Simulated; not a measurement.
# The series with 49 electrons, In to Es⁵⁰⁺

The task here is to estimate one member of a computed series from the others.

Method: Dirac Kohn-Sham, PBE, spin-unpolarised, spherical densities, finite nucleus; open shells fill j = l - 1/2 first. Code: a radial shooting solver on a logarithmic mesh, Libxc functionals.

### The atom as given

- electrons: 49
- ions: In, Xe⁵⁺, Pr¹⁰⁺, Gd¹⁵⁺, Tm²⁰⁺, W²⁵⁺, Au³⁰⁺, Po³⁵⁺, Ac⁴⁰⁺, Pu⁴⁵⁺, Es⁵⁰⁺
- configuration: NIST ground configuration of each

Set-up of the first run:

Input:

```text
Z 49
configuration [Kr] 4d10 5s2 5p1
relativity Dirac
functional pbe,pbe
spin unpolarised
j_filling energy
nucleus finite rms 4.6156 fm
c 137.035999084
```

Steps of the session up to this table: In, [Kr] 4d10 5s2 5p1; Xe⁵⁺, [Kr] 4d10 5s2 5p1; Pr¹⁰⁺, [Kr] 4d10 5s2 5p1; Gd¹⁵⁺, [Kr] 4d10 4f3; Tm²⁰⁺, [Kr] 4d10 4f3; W²⁵⁺, [Kr] 4d10 4f3; Au³⁰⁺, [Kr] 4d10 4f3; Po³⁵⁺, [Kr] 4d10 4f3; Ac⁴⁰⁺, [Kr] 4d10 4f3; Pu⁴⁵⁺, [Kr] 4d10 4f3; Es⁵⁰⁺, [Kr] 4d10 4f3.

One table of the session follows, with a row left open; its other results are not shown here.

```
  ion  E (hartree)  ε(4s1/2) (eV)  ε(4p1/2) (eV)  ε(4p3/2) (eV)  ε(4d3/2) (eV)
   In  -5883.07948        -119.40        -82.512        -75.864        -18.968
 Xe⁵⁺            ?              ?              ?              ?              ?
Pr¹⁰⁺   -9216.4346        -453.89        -394.64        -373.26        -275.27
Gd¹⁵⁺  -11208.4860        -670.10        -599.03        -565.51        -447.43
Tm²⁰⁺  -13430.0603        -963.07        -878.91        -826.94        -687.22
 W²⁵⁺  -15889.2813        -1310.3        -1212.3        -1134.6        -972.91
Au³⁰⁺  -18598.4629        -1713.6        -1601.0        -1488.3        -1304.2
Po³⁵⁺  -21572.3721        -2175.6        -2047.6        -1888.0        -1681.3
Ac⁴⁰⁺  -24829.3202        -2700.0        -2555.8        -2334.2        -2104.4
Pu⁴⁵⁺  -28391.1602        -3291.3        -3130.1        -2827.4        -2574.1
Es⁵⁰⁺  -32288.2412        -3955.6        -3776.6        -3368.2        -3090.9
```

**Question.** Estimate the row for Xe⁵⁺.

The run gave: E (hartree): -7444.10345; ε(4s1/2) (eV): -257.98; ε(4p1/2) (eV): -210.37; ε(4p3/2) (eV): -198.01; ε(4d3/2) (eV): -120.79. In the column «E (hartree)» it lies between Pr¹⁰⁺ (-9216.4346) and In (-5883.07948).

Run times: 11 timed runs behind this took 0.12 to 0.14 s of wall time each (median 0.12 s), on one thread (processor not recorded).
